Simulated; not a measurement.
**ZnH2SO5: the cell at several levels of theory**

How does the equilibrium cell of ZnH2SO5 (database structure) depend on the functional? It is relaxed with PBE and r2SCAN.

Code: an electronic-structure code. PAW datasets, plane waves, zero pressure. Computed at 0 K without zero-point motion; spin polarisation is off.

## 1. The cell

It is monoclinic, C2/c (No. 15); conventional cell a = 6.902 Å, b = 7.777 Å, c = 7.622 Å, β = 115.3°, 10.27 Å³ an atom. Near Zn stand 6 O at 2.06–2.21 Å; near H stand 1 O at 1.00 Å; near S stand 4 O at 1.48–1.50 Å; near O stand 1 S at 1.48 Å and 1 Zn at 2.06 Å; near O stand 1 S at 1.50 Å and 1 Zn at 2.12 Å.

Structure file:

```cif
data_structure
_symmetry_space_group_name_H-M 'P 1'
_symmetry_Int_Tables_number 1
_cell_length_a 5.1992
_cell_length_b 5.1992
_cell_length_c 7.6221
_cell_angle_alpha 106.502
_cell_angle_beta 106.502
_cell_angle_gamma 96.819
_cell_volume 184.90
loop_
_atom_site_label
_atom_site_type_symbol
_atom_site_fract_x
_atom_site_fract_y
_atom_site_fract_z
_atom_site_occupancy
Zn1 Zn 0.00000 0.50000 0.50000 1
Zn2 Zn 0.50000 0.00000 0.00000 1
H1 H 0.37054 0.45404 0.79596 1
H2 H 0.54596 0.62946 0.70404 1
H3 H 0.62946 0.54596 0.20404 1
H4 H 0.45404 0.37054 0.29596 1
S1 S 0.90559 0.09441 0.75000 1
S2 S 0.09441 0.90559 0.25000 1
O1 O 0.77359 0.18236 0.89908 1
O2 O 0.81764 0.22641 0.60092 1
O3 O 0.22641 0.81764 0.10092 1
O4 O 0.18236 0.77359 0.39908 1
O5 O 0.82198 0.78753 0.65838 1
O6 O 0.21247 0.17802 0.84162 1
O7 O 0.17802 0.21247 0.34162 1
O8 O 0.78753 0.82198 0.15838 1
O9 O 0.38420 0.61580 0.75000 1
O10 O 0.61580 0.38420 0.25000 1
```

## 2. PBE: cell and atoms

input.yaml reads:

```yaml
crystal:
  lattice:
    - [3.451218, -3.888532, 0.0]
    - [3.451218, 3.888532, 0.0]
    - [-3.261616, 0.0, 6.888994]
  atoms:
    - { symbol: Zn, position: [0.0, 0.5, 0.5] }
    - { symbol: Zn, position: [0.5, 0.0, 0.0] }
    - { symbol: H, position: [0.37054, 0.454036, 0.795956] }
    - { symbol: H, position: [0.545964, 0.62946, 0.704044] }
    - { symbol: H, position: [0.62946, 0.545964, 0.204044] }
    - { symbol: H, position: [0.454036, 0.37054, 0.295956] }
    - { symbol: S, position: [0.905589, 0.094411, 0.75] }
    - { symbol: S, position: [0.094411, 0.905589, 0.25] }
    - { symbol: O, position: [0.773594, 0.182362, 0.899084] }
    - { symbol: O, position: [0.817638, 0.226406, 0.600916] }
    - { symbol: O, position: [0.226406, 0.817638, 0.100916] }
    - { symbol: O, position: [0.182362, 0.773594, 0.399084] }
    - { symbol: O, position: [0.821975, 0.787532, 0.658381] }
    - { symbol: O, position: [0.212468, 0.178025, 0.841619] }
    - { symbol: O, position: [0.178025, 0.212468, 0.341619] }
    - { symbol: O, position: [0.787532, 0.821975, 0.158381] }
    - { symbol: O, position: [0.384203, 0.615797, 0.75] }
    - { symbol: O, position: [0.615797, 0.384203, 0.25] }
kpoints:
  mp_grid: { grid: [6, 6, 4] }
hamiltonian:
  xc: pbe
scf:
  occupations: { method: fermi_dirac, width: 0.02 }
relax:
  f_tol: 0.005
  cell: {}
output:
  write_density: true
  write_potential: true
  elf: true
  volumetric_format: npy
```

Standard output:

```text
Engine: dft, x86_64-unknown-linux-gnu
Pseudopotentials: kind: paw
Pseudopotential: Zn, paw, valence charge 12, recommended cutoff 420 eV (normal), Zn.paw
Pseudopotential: H, paw, valence charge 1, recommended cutoff 420 eV (normal), H.paw
Pseudopotential: S, paw, valence charge 6, recommended cutoff 420 eV (normal), S.paw
Pseudopotential: O, paw, valence charge 6, recommended cutoff 420 eV (normal), O.paw
Functional definition: PBE
  parameter kappa = 0.804
  parameter beta = 0.06672455060314922
  exchange = pbe_x(kappa = kappa, mu = beta*pi^2/3)
  correlation = pbe_c(beta = beta)
Crystal: 18 atoms, lattice volume = 184.903 Å³
Basis set: ecut = 420 eV, 3631 PW (Γ), exchange–correlation on 72×72×108 points (8 copies of the dense FFT grid, shifted against one another)
Bands: 68, of which v1, the nominal top of the filled ones, is band 50 counted from 1 (49 counted from 0)
Symmetry: 4 space group operations
Space group: C2/c (ITA 15), of the structure as read, at distance tolerance 5.7e-5 Å
k-points: 47 of 144
Non-local potential: Zn, projectors of the file, l = 0: 2, l = 1: 2, l = 2: 3, l = 3: 1
Non-local potential: H, projectors of the file, l = 0: 2, l = 1: 1
Non-local potential: S, projectors of the file, l = 0: 2, l = 1: 2, l = 2: 2
Non-local potential: O, projectors of the file, l = 0: 2, l = 1: 2, l = 2: 1
PAW form: soft (Blöchl's): semilocal exchange-correlation on the pseudo side does not see the compensation charge
PAW one-centre angular grid: Zn, 590 points (default); XC on 64 Gauss nodes
PAW one-centre angular grid: H, 110 points (default); XC on 64 Gauss nodes
PAW one-centre angular grid: S, 110 points (default); XC on 64 Gauss nodes
PAW one-centre angular grid: O, 110 points (default); XC on 64 Gauss nodes
Initial density: superposition of atomic densities (neutral atoms: chi_scale 0, normalization atom), corrected by the library's trained network
Initial wavefunctions: pseudopotential atomic-orbital guess
Functional: x = pbe(κ = 0.804, μ = 0.2195149727645171), c = pbe(β = 0.06672455060314922)
SCF iter   1: F=—  HF=-14178.549104 eV  |F-HF|=—  |Δ(HF+E_count)|=         —  Δρ=2.47e-3  dr2=1.24e-2  ethr=1.77e-3  ⟨swp⟩=6.0  Hψ=14727  notcnv=0  defer=87
preconditioner: auto → Resta (q_TF=auto, 2.463 Å⁻¹)  ε∞=3.7  [insulator: Δε(μ)=4.275 eV  Ē_g=16.475 eV  σ=0.020 eV  W_gap=1.00  n_scr=40 (ndim 8)  ℏωp=27.3 eV  f_vac=0.125  D(μ)=0.00/eV (n_scr^D=0)  ε∞_Penn≈3.7]
SCF iter   2: F=—  HF=-14178.541044 eV  |F-HF|=—  |Δ(HF+E_count)|=   8.06e-3  Δρ=1.06e-3  dr2=1.33e-3  ethr=1.24e-5  ⟨swp⟩=2.8  Hψ=6342  notcnv=0  defer=582
SCF iter   3: F=—  HF=-14178.546516 eV  |F-HF|=—  |Δ(HF+E_count)|=   5.47e-3  Δρ=5.07e-4  dr2=3.54e-4  ethr=1.33e-6  ⟨swp⟩=2.0  Hψ=4880  notcnv=0  defer=582
SCF iter   4: F=—  HF=-14178.547787 eV  |F-HF|=—  |Δ(HF+E_count)|=   1.27e-3  Δρ=1.40e-4  dr2=2.93e-5  ethr=3.54e-7  ⟨swp⟩=2.0  Hψ=4976  notcnv=0  defer=582
SCF iter   5: F=—  HF=-14178.548091 eV  |F-HF|=—  |Δ(HF+E_count)|=   3.04e-4  Δρ=5.47e-5  dr2=4.55e-6  ethr=2.93e-8  ⟨swp⟩=2.1  Hψ=4602  notcnv=0  defer=582
SCF iter   6: F=—  HF=-14178.548094 eV  |F-HF|=—  |Δ(HF+E_count)|=   2.48e-6  Δρ=3.18e-5  dr2=1.42e-6  ethr=4.55e-9  ⟨swp⟩=2.7  Hψ=4905  notcnv=0  defer=582
SCF iter   7: F=—  HF=-14178.548094 eV  |F-HF|=—  |Δ(HF+E_count)|=   6.71e-7  Δρ=8.35e-6  dr2=1.42e-7  ethr=1.42e-9  ⟨swp⟩=2.2  Hψ=4266  notcnv=0  defer=582
SCF iter   8: F=-14178.548095 eV  HF=-14178.548095 eV  |F-HF|=8.54e-9  |Δ(HF+E_count)|=   1.67e-7  Δρ=4.71e-6  dr2=3.58e-8  ethr=1.00e-10  ⟨swp⟩=11.9  Hψ=31857  notcnv=0
SCF 1 converged in 8 iterations: F = -14178.548095 eV  dr2 = 3.58e-8
relax step   1: F+E_penalty+E_count = -14178.54809466 eV  Δ(F+E_penalty+E_count) = +0.000e0 eV  max|allowed force component| = 1.861e-1 eV/Å  Δτ_max = 0.0000 Å  P = +0.910 GPa  Ω = 184.903 Å³  (8 SCF iters, dr2 threshold 1.00e-7 eV, accepted)
[... from here on, the SCF cycles and remarks between the steps are left out ...]
relax step   2: F+E_penalty+E_count = -14178.55913778 eV  Δ(F+E_penalty+E_count) = -1.104e-2 eV  max|allowed force component| = 1.604e-1 eV/Å  Δτ_max = 0.0255 Å  P = +0.451 GPa  Ω = 186.283 Å³  energy of the carried Pulay correction = -6.710e-3 eV  (6 SCF iters, dr2 threshold 1.80e-6 eV, accepted)
relax step   3: F+E_penalty+E_count = -14178.56424876 eV  Δ(F+E_penalty+E_count) = -5.111e-3 eV  max|allowed force component| = 1.853e-1 eV/Å  Δτ_max = 0.0417 Å  P = -0.099 GPa  Ω = 187.303 Å³  energy of the carried Pulay correction = -1.164e-2 eV  (7 SCF iters, dr2 threshold 1.61e-6 eV, accepted)
relax step   4: F+E_penalty+E_count = -14178.56769187 eV  Δ(F+E_penalty+E_count) = -3.443e-3 eV  max|allowed force component| = 1.375e-1 eV/Å  Δτ_max = 0.0128 Å  P = -0.024 GPa  Ω = 187.052 Å³  energy of the carried Pulay correction = -1.043e-2 eV  (5 SCF iters, dr2 threshold 1.80e-6 eV, accepted)
relax step   5: F+E_penalty+E_count = -14178.56608175 eV  Δ(F+E_penalty+E_count) = +1.610e-3 eV  max|allowed force component| = 8.704e-2 eV/Å  Δτ_max = 0.0261 Å  P = -0.238 GPa  Ω = 187.177 Å³  energy of the carried Pulay correction = -1.103e-2 eV  (6 SCF iters, dr2 threshold 1.18e-6 eV, rejected (line search))
relax step   6: F+E_penalty+E_count = -14178.57176163 eV  Δ(F+E_penalty+E_count) = -4.070e-3 eV  max|allowed force component| = 3.924e-2 eV/Å  Δτ_max = 0.0127 Å  P = -0.006 GPa  Ω = 186.605 Å³  energy of the carried Pulay correction = -8.269e-3 eV  (11 SCF iters, accepted)
relax step   7: F+E_penalty+E_count = -14178.57201541 eV  Δ(F+E_penalty+E_count) = -2.538e-4 eV  max|allowed force component| = 8.193e-3 eV/Å  Δτ_max = 0.0043 Å  P = +0.012 GPa  Ω = 186.578 Å³  energy of the carried Pulay correction = -8.137e-3 eV  (5 SCF iters, dr2 threshold 9.62e-8 eV, accepted)
relax step   8: F+E_penalty+E_count = -14178.57170340 eV  Δ(F+E_penalty+E_count) = +3.120e-4 eV  max|allowed force component| = 8.944e-3 eV/Å  Δτ_max = 0.0011 Å  P = -0.023 GPa  Ω = 186.645 Å³  energy of the carried Pulay correction = -8.463e-3 eV  (6 SCF iters, dr2 threshold 6.94e-9 eV, accepted)
relax step   9: F+E_penalty+E_count = -14178.57189696 eV  Δ(F+E_penalty+E_count) = -1.936e-4 eV  max|allowed force component| = 1.733e-3 eV/Å  Δτ_max = 0.0009 Å  P = +0.004 GPa  Ω = 186.607 Å³  energy of the carried Pulay correction = -8.278e-3 eV  (6 SCF iters, dr2 threshold 5.00e-9 eV, accepted)
relax step  10: F+E_penalty+E_count = -14178.58199330 eV  Δ(F+E_penalty+E_count) = -1.010e-2 eV  max|allowed force component| = 2.413e-3 eV/Å  Δτ_max = 0.0000 Å  P = +0.095 GPa  Ω = 186.607 Å³  stress off target by 1.97e-1 GPa  SCF on the basis re-selected at this cell (its energy is not comparable with the rows above)  (6 SCF iters)
relax step  11: F+E_penalty+E_count = -14178.58001185 eV  Δ(F+E_penalty+E_count) = +1.981e-3 eV  max|allowed force component| = 7.842e-3 eV/Å  Δτ_max = 0.0067 Å  P = -0.034 GPa  Ω = 187.075 Å³  energy of the carried Pulay correction = -2.331e-3 eV  (6 SCF iters, dr2 threshold 9.68e-8 eV, accepted)
relax step  12: F+E_penalty+E_count = -14178.58010755 eV  Δ(F+E_penalty+E_count) = -9.570e-5 eV  max|allowed force component| = 8.953e-3 eV/Å  Δτ_max = 0.0054 Å  P = +0.003 GPa  Ω = 187.063 Å³  energy of the carried Pulay correction = -2.289e-3 eV  (7 SCF iters, dr2 threshold 3.84e-9 eV, accepted)
relax step  13: F+E_penalty+E_count = -14178.58032318 eV  Δ(F+E_penalty+E_count) = -2.156e-4 eV  max|allowed force component| = 5.678e-3 eV/Å  Δτ_max = 0.0020 Å  P = -0.006 GPa  Ω = 187.023 Å³  energy of the carried Pulay correction = -2.086e-3 eV  (7 SCF iters, dr2 threshold 5.01e-9 eV, accepted)
relax step  14: F+E_penalty+E_count = -14178.58040018 eV  Δ(F+E_penalty+E_count) = -7.700e-5 eV  max|allowed force component| = 1.151e-3 eV/Å  Δτ_max = 0.0011 Å  P = +0.000 GPa  Ω = 187.010 Å³  energy of the carried Pulay correction = -2.023e-3 eV  (6 SCF iters, dr2 threshold 2.02e-9 eV, accepted)
relax step  15: F+E_penalty+E_count = -14178.58288676 eV  Δ(F+E_penalty+E_count) = -2.487e-3 eV  max|allowed force component| = 1.050e-3 eV/Å  Δτ_max = 0.0000 Å  P = +0.007 GPa  Ω = 187.010 Å³  stress off target by 3.22e-2 GPa  SCF on the basis re-selected at this cell (its energy is not comparable with the rows above)  (5 SCF iters)
basis re-selected at this cell: Δ(F+E_penalty+E_count) = -2.487e-3 eV, ΔP = +0.007 GPa vs the last step (what re-selecting the basis moved, of the pressure what is left beyond the Pulay correction that the steps carried, after the strain that the cell walked since its last selection, with what the two solves' SCF thresholds leave and, on support functions, any second-order correction that the steps lacked; it is no measure of the basis error at this ecutwfc). This SCF's stress stands 3.22e-2 GPa from its target on what of the cell is left free (relax.cell.stress_tol is 5.00e-2 GPa) and its largest allowed force component is 1.05e-3 eV/Å (relax.f_tol is 5.00e-3 eV/Å): within both
SCF converged after 5 iterations
Free energy (F): -14178.582887 eV
Harris-Foulkes:  -14178.582887 eV  (|F-HF|=8.91e-11)
Internal energy: -14178.582887 eV  (E = F + TS)
E sigma→0 (E₀):  -14178.582887 eV
Fermi energy:    5.306648 eV
--- Per-component energies (eV) ---
  E_band       = -387.716381
  E_kinetic    = 2312.570696
  E_local      = -8907.793038  (includes V_loc(G=0)·N_el)
  E_nonlocal   = 1785.797112
  E_hartree    = 3441.610645
  E_xc         = -1237.824494
  E_vxc        = -1261.835562  (∫ρ·V_xc dr)
  E_paw        = -6461.904396  (= ΣΔE_a)
  E_vpaw       = -1199.696446  (= ΣTr[D̂ρ^β])
  E_aug_tail   = 0.019290  (compensation charges beyond the density's cutoff)
  E_ewald      = -5111.058700
  E_smearing   = -0.000000  (= −TS)
  E_closure    = 0.000000  (closes the sum)
  Σ components = -14178.582887   (vs F -14178.582887, Δ=0.00e0)
--- Forces (eV/Å), atoms counted from 1 ---
  atom   1  Zn     0.00000000    -0.00000000     0.00000000
  atom   2  Zn     0.00000000     0.00000000     0.00000000
  atom   3  H     -0.00014238     0.00033131    -0.00001193
  atom   4  H      0.00014238     0.00033131     0.00001193
  atom   5  H      0.00014238    -0.00033131     0.00001193
  atom   6  H     -0.00014238    -0.00033131    -0.00001193
  atom   7  S      0.00000000    -0.00034438     0.00000000
  atom   8  S      0.00000000     0.00034438     0.00000000
  atom   9  O      0.00105025     0.00039972    -0.00094886
  atom  10  O     -0.00105025     0.00039972     0.00094886
  atom  11  O     -0.00105025    -0.00039972     0.00094886
  atom  12  O      0.00105025    -0.00039972    -0.00094886
  atom  13  O      0.00001174     0.00006996    -0.00051221
  atom  14  O     -0.00001174     0.00006996     0.00051221
  atom  15  O     -0.00001174    -0.00006996     0.00051221
  atom  16  O      0.00001174    -0.00006996    -0.00051221
  atom  17  O      0.00000000    -0.00074156     0.00000000
  atom  18  O      0.00000000     0.00074156     0.00000000
  max |Σ_I F_I| component: 0.00e0 eV/Å
--- Stress (GPa, compression-positive) ---
       -0.016848       0.000000       0.001248
        0.000000       0.032189       0.000000
        0.001247       0.000000       0.006942
  P = ⅓ Tr σ = 0.0074 GPa (0.074 kbar)
--- Band table (eV; the first three rows and the last of 47) ---
  k-point 0: bands = ["-19.6583", "-19.5339", "-16.5064", "-16.4652", "-15.5431", "-15.5169", "-15.4846", "-15.4082", "-15.3816", "-15.3303", "-6.3983", "-5.8910", "-4.6851", "-4.3900", "-4.0475", "-3.5973", "-3.4600", "-3.1799", "-2.8520", "-2.8388", "-2.2490", "-1.8605", "-1.5858", "-1.4390", "-1.3926", "-1.0832", "-1.0074", "-0.9899", "-0.9143", "-0.7214", "-0.3987", "-0.0843", "-0.0750", "-0.0209", "0.1254", "0.2612", "0.7905", "0.8611", "1.0952", "1.1673", "1.3039", "1.3941", "1.6836", "2.0281", "2.1703", "2.4842", "2.7106", "2.8554", "3.0459", "3.1497", "7.4452", "9.4679", "10.7338", "11.0579", "11.2547", "11.4157", "12.0353", "12.0905", "12.1227", "12.5434", "13.4593", "13.5697", "13.7254", "14.1906", "14.2342", "14.4507", "14.5981", "14.7091"]
[... 3 lines left out ...]
--- Relaxed structure (13 steps of the walk, 12 accepted, 2 SCFs on fresh bases) ---
  F+E_penalty+E_count = -14178.58288676 eV   max|allowed force component| = 1.050e-3 eV/Å   (the final SCF, on the basis selected at the relaxed cell)
  cell:  # Å, volume = 187.0103 Å³
    - [3.419613810618513, -3.9528563273051236, -0.004665572465393445]
    - [3.419613810618513, 3.9528563273051236, -0.004665572465393452]
    - [-3.241061045478719, -7.305226145022106e-18, 6.921893813744579]
  atoms:
    - { symbol: Zn, position: [0.0, 0.49999999999999994, 0.49999999999999994] }
    - { symbol: Zn, position: [0.5, 2.325613659981407e-17, 0.0] }
    - { symbol: H, position: [0.3637439564340452, 0.45368946957765083, 0.7917537248816141] }
    - { symbol: H, position: [0.5463105304223491, 0.6362560435659548, 0.7082462751183858] }
    - { symbol: H, position: [0.6362560435659548, 0.5463105304223491, 0.20824627511838603] }
    - { symbol: H, position: [0.4536894695776508, 0.3637439564340451, 0.29175372488161405] }
    - { symbol: S, position: [0.914869068620341, 0.08513093137965888, 0.7499999999999999] }
    - { symbol: S, position: [0.08513093137965887, 0.914869068620341, 0.24999999999999994] }
    - { symbol: O, position: [0.789263759336972, 0.17393446780522265, 0.9016241941463593] }
    - { symbol: O, position: [0.8260655321947772, 0.2107362406630278, 0.5983758058536406] }
    - { symbol: O, position: [0.2107362406630278, 0.8260655321947772, 0.09837580585364061] }
    - { symbol: O, position: [0.17393446780522268, 0.7892637593369721, 0.40162419414635925] }
    - { symbol: O, position: [0.8274153433131177, 0.776295671888427, 0.662364366231091] }
    - { symbol: O, position: [0.22370432811157304, 0.17258465668688222, 0.8376356337689089] }
    - { symbol: O, position: [0.17258465668688205, 0.2237043281115729, 0.33763563376890865] }
    - { symbol: O, position: [0.7762956718884269, 0.8274153433131177, 0.16236436623109118] }
    - { symbol: O, position: [0.381180943076983, 0.6188190569230169, 0.7499999999999999] }
    - { symbol: O, position: [0.6188190569230169, 0.381180943076983, 0.24999999999999997] }
```

Wall time 43 s (1 × NVIDIA H100 80GB HBM3 with 4 threads of AMD EPYC 7R13 (Zen 3), shared host); peak host memory 1.2 GiB.

The path of the relaxation:

```tsv
step	energy change (meV/atom)	largest force (eV/Å)	pressure (GPa)	volume (Å³/atom)
1	0.0	0.1861	0.91	10.272
2	-0.6	0.1604	0.45	10.349
3	-0.9	0.1853	-0.10	10.406
4	-1.1	0.1375	-0.02	10.392
5*	-1.0	0.0870	-0.24	10.399
6	-1.3	0.0392	-0.01	10.367
7	-1.3	0.0082	0.01	10.365
8	-1.3	0.0089	-0.02	10.369
9	-1.3	0.0017	0.00	10.367
10	-1.9	0.0024	0.09	10.367
11	-1.8	0.0078	-0.03	10.393
12	-1.8	0.0090	0.00	10.392
13	-1.8	0.0057	-0.01	10.390
14	-1.8	0.0012	0.00	10.389
15	-1.9	0.0010	0.01	10.389
```

A star marks a trial step that the optimiser took back.

Steps 10, 15 solve the same cell on a plane-wave basis chosen anew, so the energy can jump there without a move.

The table lists every geometry solved, with passes on a fresh basis, whose energies don't compare exactly with the rows above.

```
                        before    after   change
                a (Å)    6.902    6.839  -0.92 %
                b (Å)    7.777    7.906  +1.65 %
                c (Å)    7.622    7.643  +0.28 %
                β (°)  115.335  115.169  -0.14 %
     volume (Å³/atom)   10.272   10.389  +1.14 %
shortest distance (Å)    1.001    1.001  -0.02 %
          space group     C2/c     C2/c     same
```

The maps below are laid out on this run's own conventional cell (a, b, c = 6.839, 7.906, 7.643 Å).

Density in a lattice plane of the grid's cell (edges 7.91 and 7.64 Å, at 0.000 of the third edge), which holds S and O.

Values in e/Å³, 12 rows by 12 columns:
```
0.09 0.69 6.28 3.30 0.15 0.02 0.04 0.10 0.08 0.07 0.07 0.04
0.45 1.17 2.54 1.02 0.09 0.03 0.24 1.44 1.00 0.12 0.04 0.11
0.95 0.15 0.94 0.20 0.03 0.03 0.41 5.68 4.92 0.23 0.05 0.20
0.45 1.17 2.54 1.02 0.09 0.03 0.24 1.45 1.00 0.12 0.04 0.11
0.09 0.69 6.27 3.30 0.15 0.02 0.04 0.10 0.08 0.07 0.07 0.04
0.02 0.17 0.92 0.52 0.06 0.02 0.02 0.02 0.06 0.52 0.92 0.17
0.09 0.04 0.07 0.07 0.08 0.10 0.04 0.02 0.15 3.30 6.27 0.69
0.45 0.11 0.04 0.12 1.00 1.45 0.24 0.03 0.09 1.02 2.54 1.17
0.95 0.20 0.05 0.23 4.92 5.68 0.41 0.03 0.03 0.20 0.94 0.15
0.45 0.11 0.04 0.12 1.00 1.44 0.24 0.03 0.09 1.02 2.54 1.17
0.09 0.04 0.07 0.07 0.08 0.10 0.04 0.02 0.15 3.30 6.28 0.69
0.02 0.17 0.92 0.52 0.06 0.02 0.02 0.02 0.06 0.52 0.92 0.17
```
Columns run along the first of these edges and rows up along the second, over one cell in 12 and 12 even steps from the bottom left corner. Atoms in the plane (fractional): S at (0.09, 0.75), S at (0.91, 0.25), O at (0.19, 0.90), O at (0.19, 0.60), O at (0.81, 0.10), O at (0.81, 0.40), O at (0.62, 0.75), O at (0.38, 0.25).

ELF in the same plane.

Values, 12 rows by 12 columns:
```
0.08 0.64 0.52 0.84 0.53 0.01 0.07 0.20 0.09 0.04 0.09 0.02
0.38 0.61 0.77 0.76 0.34 0.01 0.57 0.79 0.78 0.22 0.01 0.07
0.46 0.00 0.42 0.10 0.02 0.03 0.51 0.45 0.75 0.58 0.02 0.10
0.38 0.61 0.77 0.76 0.34 0.01 0.57 0.79 0.78 0.22 0.01 0.07
0.08 0.64 0.52 0.84 0.53 0.01 0.07 0.20 0.09 0.04 0.09 0.02
0.01 0.48 0.84 0.71 0.10 0.00 0.00 0.00 0.10 0.71 0.84 0.48
0.08 0.02 0.09 0.04 0.09 0.20 0.07 0.01 0.53 0.84 0.52 0.64
0.38 0.07 0.01 0.22 0.78 0.79 0.57 0.01 0.34 0.76 0.77 0.61
0.46 0.10 0.02 0.58 0.75 0.45 0.51 0.03 0.02 0.10 0.42 0.00
0.38 0.07 0.01 0.22 0.78 0.79 0.57 0.01 0.34 0.76 0.77 0.61
0.08 0.02 0.09 0.04 0.09 0.20 0.07 0.01 0.53 0.84 0.52 0.64
0.01 0.49 0.84 0.71 0.10 0.00 0.00 0.00 0.10 0.71 0.84 0.49
```
Columns run along the first of these edges and rows up along the second, over one cell in 12 and 12 even steps from the bottom left corner. Atoms in the plane (fractional): S at (0.09, 0.75), S at (0.91, 0.25), O at (0.19, 0.90), O at (0.19, 0.60), O at (0.81, 0.10), O at (0.81, 0.40), O at (0.62, 0.75), O at (0.38, 0.25).

Both are smooth fields of the valence electrons: close to the nuclei they are not physical.

The highest ELF values outside the cores: 0.97 at H; 0.88 beside O, off the lines to its neighbours, 0.6 Å from O; 0.88 on the O–H line, 0.6 Å from O.

(Part 1 of 2 ends here.)
